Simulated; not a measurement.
# CoMo (P-6m2): notebook, part 2 of 2

## 4. Relaxation of cell and atoms, PBEsol, collinear spin, ferromagnetic start, target pressure 30 GPa, at which the enthalpy is minimised

Contents of input.yaml:

```yaml
crystal:
  lattice:
    - [2.6949279053, 0.0, 0.0]
    - [-1.3474639526, 2.3338760273, 0.0]
    - [0.0, 0.0, 4.183618]
  atoms:
    - { symbol: Mo, position: [0.3333333333, 0.6666666667, 0.0], spin: 1.0 }
    - { symbol: Co, position: [0.6666666667, 0.3333333333, 0.5], spin: 2.0 }
kpoints:
  mp_grid: { grid: [11, 11, 7] }
scf:
  occupations: { method: fermi_dirac, width: 0.05 }
hamiltonian:
  xc: pbesol
  pseudopotentials: { kind: all_electron, lapw: { basis_error: 0.001 } }
magnetization:
  spin_polarized: true
output:
  forces: true
  stress: true
relax:
  f_tol: 0.01
  max_steps: 60
  cell: { p_target: 30 }
```

Potentials or basis: all-electron LAPW, scalar-relativistic.

On the command line:

```console
dft run input.yaml --threads 2 --pin off --max-ram 6144MiB --backend cpu --events-out ev --progress --plain --runs-dir out
```

The log of the run:

```text
Warning: RAYON_NUM_THREADS=2 ignored (pool sized by the plan → 2); use --threads N
The last accepted step is kept in <dir> (removed where the run ends without a failure and the disk answers)
LAPW: plane waves up to 8.806 Å⁻¹, error target 1.0e-3 eV per atom; small_component_spin mean_spin; Co in spheres of 1.267 Å, 17 of its electrons in bands, Dirac shells []; Mo in spheres of 1.262 Å, 30 of its electrons in bands, Dirac shells [] (how accurate: hamiltonian.pseudopotentials.lapw.basis_error, Limitations)
Engine: dft, x86_64-unknown-linux-gnu
Pseudopotentials: kind: all_electron
Pseudopotential: Mo, LAPW, valence charge 30, lapw/all_electron/scalar/gaussian/Mo, Koelling and Harmon's equation, gaussian nucleus
Pseudopotential: Co, LAPW, valence charge 17, lapw/all_electron/scalar/gaussian/Co, Koelling and Harmon's equation, gaussian nucleus
Functional definition: PBEsol
  exchange = pbesol_x
  correlation = pbesol_c
Crystal: 2 atoms, lattice volume = 26.313 Å³
Basis set: ecut = 295.4494558640485 eV, 299 PW (Γ), exchange–correlation at level 2
Bands: 30, of which v1, the nominal top of the filled ones, is band 24 counted from 1 (23 counted from 0)
Symmetry: 12 space group operations
Space group: P-6m2 (ITA 187), of the structure as read, at distance tolerance 3.0e-5 Å
Magnetic group: BNS 187.209 (UNI 1439), of the structure as read, at distance tolerance 3.0e-5 Å
k-points: 64 of 847 (time reversal used)
Non-local potential: Mo, projectors of the file, none
Non-local potential: Co, projectors of the file, none
Initial density: superposition of atomic densities (chi_scale 0.1, normalization cell)
Starting moments: Σ|m| = 3 μB on 2 of 2 sites
Initial wavefunctions: plane waves of lowest kinetic energy (no species holds an atomic orbital)
Functional: x = pbesol(κ = 0.804, μ = 0.12345679012345678), c = pbesol(β = 0.046)
iter 1 solved again at ethr=3.27e-3 eV; its pass at ethr=1.00e-1 eV (dr2=1.54e0 eV) is discarded
SCF iter   1: F=—  HF=-148002.333957 eV  |F-HF|=—  |Δ(HF+E_count)|=         —  Δρ=4.01e-2 (↑4.01e-2 ↓3.96e-2)  dr2=1.54e0  dr2_m=1.67e-1  M=1.748 μB ∫|m|=1.792 μB  β_m=0.30  ethr=3.27e-3  ⟨swp⟩=2.0  Hψ=23906  notcnv=0
Mixer restart at iter 1: flushing history
preconditioner: auto → Kerker (q_TF=auto, 3.005 Å⁻¹)  [metal: Δε(μ)=0.007 eV  Ē_g=8.348 eV  σ=0.050 eV  W_gap=0.04  n_scr=10 (ndim 8)  ℏωp=28.0 eV  f_vac=0.000  D(μ)=2.44/eV (n_scr^D=34)]
spin=Collinear: Kerker preconditioning applied to the charge; magnetization (m = ρ↑ − ρ↓) channel mixes plain (no charge-response kernel on spin).
SCF iter   2: F=—  HF=-148002.675512 eV  |F-HF|=—  |Δ(HF+E_count)|=   3.42e-1  Δρ=2.93e-2 (↑2.93e-2 ↓2.73e-2)  dr2=5.52e-1  dr2_m=1.07e-1  M=1.607 μB ∫|m|=1.661 μB  β_m=0.52  ethr=3.27e-3  ⟨swp⟩=2.0  Hψ=11459  notcnv=0
SCF iter   3: F=—  HF=-148003.203737 eV  |F-HF|=—  |Δ(HF+E_count)|=   5.28e-1  Δρ=1.88e-2 (↑1.73e-2 ↓1.88e-2)  dr2=4.30e-1  dr2_m=3.58e-2  M=1.220 μB ∫|m|=1.330 μB  β_m=0.53  ethr=1.18e-3  ⟨swp⟩=2.0  Hψ=11463  notcnv=0
iter 4 solved again at ethr=2.62e-5 eV; its pass at ethr=9.14e-4 eV (dr2=1.23e-2 eV) is discarded
SCF iter   4: F=—  HF=-148003.305246 eV  |F-HF|=—  |Δ(HF+E_count)|=   1.02e-1  Δρ=9.58e-3 (↑9.58e-3 ↓7.37e-3)  dr2=1.23e-2  dr2_m=1.38e-2  M=0.918 μB ∫|m|=1.119 μB  β_m=0.42  ethr=2.62e-5  ⟨swp⟩=2.0  Hψ=18779  notcnv=0
SCF iter   5: F=—  HF=-148003.356559 eV  |F-HF|=—  |Δ(HF+E_count)|=         —  Δρ=5.45e-3 (↑5.26e-3 ↓5.45e-3)  dr2=2.51e-3  dr2_m=5.82e-3  M=0.595 μB ∫|m|=0.858 μB  β_m=0.61  ethr=2.62e-5  ⟨swp⟩=3.0  Hψ=11956  notcnv=0
Mixer restart at iter 5: flushing history
SCF iter   6: F=—  HF=-148003.364288 eV  |F-HF|=—  |Δ(HF+E_count)|=         —  Δρ=4.95e-3 (↑1.98e-3 ↓4.95e-3)  dr2=1.20e-2  dr2_m=2.44e-3  M=0.573 μB ∫|m|=0.799 μB  β_m=0.80  ethr=5.33e-6  ⟨swp⟩=3.0  Hψ=12104  notcnv=0
[... 82 lines left out ...]
SCF iter   5: F=—  HF=-148003.185723 eV  |F-HF|=—  |Δ(HF+E_count)|=   5.83e-7  Δρ=2.85e-6 (↑2.85e-6 ↓2.85e-6)  dr2=1.54e-8  dr2_m=1.02e-17  M=-0.000 μB ∫|m|=0.000 μB  β_m=0.70  ethr=1.49e-10  ⟨swp⟩=3.0  Hψ=11930  notcnv=0
SCF iter   6: F=-148003.185723 eV  HF=-148003.185723 eV  |F-HF|=2.28e-8  |Δ(HF+E_count)|=   1.04e-7  Δρ=2.45e-6 (↑2.45e-6 ↓2.45e-6)  dr2=1.70e-8  dr2_m=7.96e-19  M=-0.000 μB ∫|m|=0.000 μB  ethr=3.28e-11  ⟨swp⟩=3.0  Hψ=11974  notcnv=0
the starting moments were not kept: the SCF closed with an absolute magnetisation of 1.1e-8 μB, where they sum to 3 μB in size (2 sites). That is at most 0.1 of that sum. Measured as dr2_m measures the in/out step, that magnetisation stands 2.8e-17 eV from none, at or under the dr2_threshold of 1.0e-7 eV: it is no larger than a step whose dr2_m would equal this threshold.
SCF 5 converged in 6 iterations: F = -148003.185723 eV  dr2 = 1.70e-8
relax step   5: F+E_penalty+E_count = -148003.18572339 eV  Δ(F+E_penalty+E_count) = +6.647e-4 eV  max|allowed force component| = 3.123e-17 eV/Å  Δτ_max = 0.0000 Å  P = +30.003 GPa  Ω = 23.265 Å³  (6 SCF iters, accepted)
iter 1 solved again at ethr=4.34e-12 eV; its pass at ethr=1.00e-1 eV (dr2=2.04e-9 eV) is discarded
SCF iter   1: F=—  HF=-148003.185726 eV  |F-HF|=—  |Δ(HF+E_count)|=         —  Δρ=8.29e-7 (↑8.29e-7 ↓8.29e-7)  dr2=8.19e-10  dr2_m=2.96e-18  M=-0.000 μB ∫|m|=0.000 μB  β_m=0.65  ethr=9.33e-12 (applied; sched 4.34e-12)  ⟨swp⟩=7.5  Hψ=28981  notcnv=0  reapply=82
preconditioner: auto → none  [metal: Δε(μ)=0.051 eV  Ē_g=9.014 eV  σ=0.050 eV  W_gap=0.24  n_scr=2 (ndim 8)  ℏωp=29.8 eV  f_vac=0.000  D(μ)=2.08/eV (n_scr^D=22)]
iter 2 solved again at ethr=1.00e-12 eV; its pass at ethr=1.74e-12 eV (dr2=3.69e-11 eV) is discarded
SCF iter   2: F=—  HF=-148003.185726 eV  |F-HF|=—  |Δ(HF+E_count)|=   6.46e-9  Δρ=2.78e-7 (↑2.78e-7 ↓2.78e-7)  dr2=3.69e-11  dr2_m=1.33e-18  M=-0.000 μB ∫|m|=0.000 μB  β_m=0.45  ethr=4.82e-12 (applied; sched 1.00e-12)  ⟨swp⟩=2.0  Hψ=18739  notcnv=0
SCF iter   3: F=-148003.185726 eV  HF=-148003.185726 eV  |F-HF|=1.11e-9  |Δ(HF+E_count)|=   2.12e-9  Δρ=7.45e-7 (↑7.45e-7 ↓7.45e-7)  dr2=1.27e-9  dr2_m=4.28e-19  M=-0.000 μB ∫|m|=0.000 μB  ethr=6.84e-12 (applied; sched 1.00e-12)  ⟨swp⟩=2.0  Hψ=11012  notcnv=0
the starting moments were not kept: the SCF closed with an absolute magnetisation of 8.4e-9 μB, where they sum to 3 μB in size (2 sites). That is at most 0.1 of that sum. Measured as dr2_m measures the in/out step, that magnetisation stands 1.6e-17 eV from none, at or under the dr2_threshold of 1.0e-7 eV: it is no larger than a step whose dr2_m would equal this threshold.
SCF 6 converged in 3 iterations: F = -148003.185726 eV  dr2 = 1.27e-9
relax step   6: F+E_penalty+E_count = -148003.18572588 eV  Δ(F+E_penalty+E_count) = -2.491e-6 eV  max|allowed force component| = 4.510e-17 eV/Å  Δτ_max = 0.0000 Å  P = +30.003 GPa  Ω = 23.265 Å³  stress off target by 3.85e-3 GPa  SCF on the basis re-selected at this cell (its energy is not comparable with the rows above)  (3 SCF iters)
basis re-selected at this cell: Δ(F+E_penalty+E_count) = -2.491e-6 eV, ΔP = +0.000 GPa vs the last step (what re-selecting the basis moved, after the strain that the cell walked since its last selection, with what the two solves' SCF thresholds leave and, on support functions, any second-order correction that the steps lacked; it is no measure of the basis error at this ecutwfc). This SCF's stress stands 3.85e-3 GPa from its target on what of the cell is left free (relax.cell.stress_tol is 5.00e-2 GPa) and its largest allowed force component is 4.51e-17 eV/Å (relax.f_tol is 1.00e-2 eV/Å): within both
SCF converged after 3 iterations
Magnetization: -0.0000 μB (23.5000 up, 23.5000 down)
Absolute magnetization: 0.0000 μB (∫|ρ↑−ρ↓|)
Spin contamination: 0.0000 ħ² per cell (⟨S²⟩ above its minimum at these occupations)
Per-site moments (μB) at R_I (Å): [(3.511289037305687e-10, 1.2107723346884163), (-7.3869710348617446e-9, 1.2163377935289985)]
Free energy (F): -148003.185726 eV
Harris-Foulkes:  -148003.185726 eV  (|F-HF|=1.11e-9)
Internal energy: -148003.168306 eV  (E = F + TS)
E sigma→0 (E₀):  -148003.177016 eV
Entropy (-TS):   -0.017420 eV (-8.710 meV/atom)
Fermi energy:    24.649793 eV
--- Per-component energies (eV) ---
  E_band       = -4166.201064
  E_kinetic    = 152563.941959
  E_xc         = -4906.150217
  E_electrostatic = -295660.960048  (all electrons and nuclei)
  E_smearing   = -0.017420  (= −TS)
  E_closure    = 0.000000  (closes the sum)
  E_atoms      = -147982.992145  (free atoms, spherical and without spin; not in F)
  Σ components = -148003.185726   (vs F -148003.185726, Δ=0.00e0)
  Basis errors (estimates in eV, not in F): energy 2.6e-4 per atom: plane waves 2.3e-4 (1.2e-4 summed), levels above the bands 5.5e-104, relativity 1.2e-8, radial functions 2.9e-5, core shells 4.8e-6; eigenvalues (radial functions only) 1.0e-6; not estimated: angular momenta, meshes, grids; target (lapw.basis_error) 1.0e-3; muffin-tin radii Co 1.216 Å, Mo 1.211 Å
--- Forces (eV/Å), atoms counted from 1 ---
  atom   1  Mo    -0.00000000     0.00000000     0.00000000
  atom   2  Co     0.00000000     0.00000000     0.00000000
  max |Σ_I F_I| component: 2.60e-17 eV/Å
--- Stress (GPa, compression-positive) ---
       30.003854      -0.000000       0.000000
       -0.000000      30.003854       0.000000
        0.000000       0.000000      30.001077
  P = ⅓ Tr σ = 30.0029 GPa (300.029 kbar)
--- Relaxed structure (5 steps of the walk, 5 accepted, 1 SCFs on fresh bases) ---
  F+E_penalty+E_count = -148003.18572588 eV   max|allowed force component| = 4.510e-17 eV/Å   (the final SCF, on the basis selected at the relaxed cell)
  cell:  # Å, volume = 23.2647 Å³
    - [2.5810274764439605, -2.7647443897140224e-11, 0.0]
    - [-1.290513738198037, 2.2352353624799357, 0.0]
    - [0.0, 0.0, 4.0325723135112215]
  atoms:
    - { symbol: Mo, position: [0.3333333333333333, 0.6666666666666666, 0.0] }
    - { symbol: Co, position: [0.6666666666666667, 0.33333333333333326, 0.5000000000000001] }
```

Wall time 5.6 min (2 threads of Intel Xeon at 2.50GHz (Skylake/Cascade Lake), shared host); peak memory 0.61 GiB.

Results:

| Property | Result |
| --- | --- |
| Free energy | -148003.1857 eV |
| Relaxed volume | 11.63 Å³/atom |
| Relaxed cell | a = 2.581 Å, b = 2.581 Å, c = 4.033 Å, α = 90.00°, β = 90.00°, γ = 120.00° |
| Space group after relaxing (to 0.05 Å) | P-6m2 (No. 187) |
| Energy change on relaxing (the enthalpy is what falls) | +88.9 meV/atom |
| Ionic steps | 6 |
| Pressure after relaxing | 30.0 GPa |
| Net moment | 0.00 μB per cell |
| Absolute moment | 0.00 μB per cell |

The path:
| step | energy change (eV) | largest force (eV/Å) | volume (Å³) |
| --- | --- | --- | --- |
| 1 | 0.0000 | 0.0000 | 26.31 |
| 2 | 0.2478 | 0.0000 | 22.93 |
| 3 | 0.1644 | 0.0000 | 23.34 |
| 4 | 0.1771 | 0.0000 | 23.27 |
| 5 | 0.1778 | 0.0000 | 23.26 |
| 6 | 0.1778 | 0.0000 | 23.26 |

Final structure:
```
Mo Co
1.0
     2.58103    0.00000    0.00000
    -1.29051    2.23524    0.00000
     0.00000    0.00000    4.03257
Mo Co
1 1
Direct
  0.33333 0.66667 0.00000
  0.66667 0.33333 0.50000
```

Caveat: the starting moments collapsed, and a magnetic state may lie lower; the starting moments weren't kept.
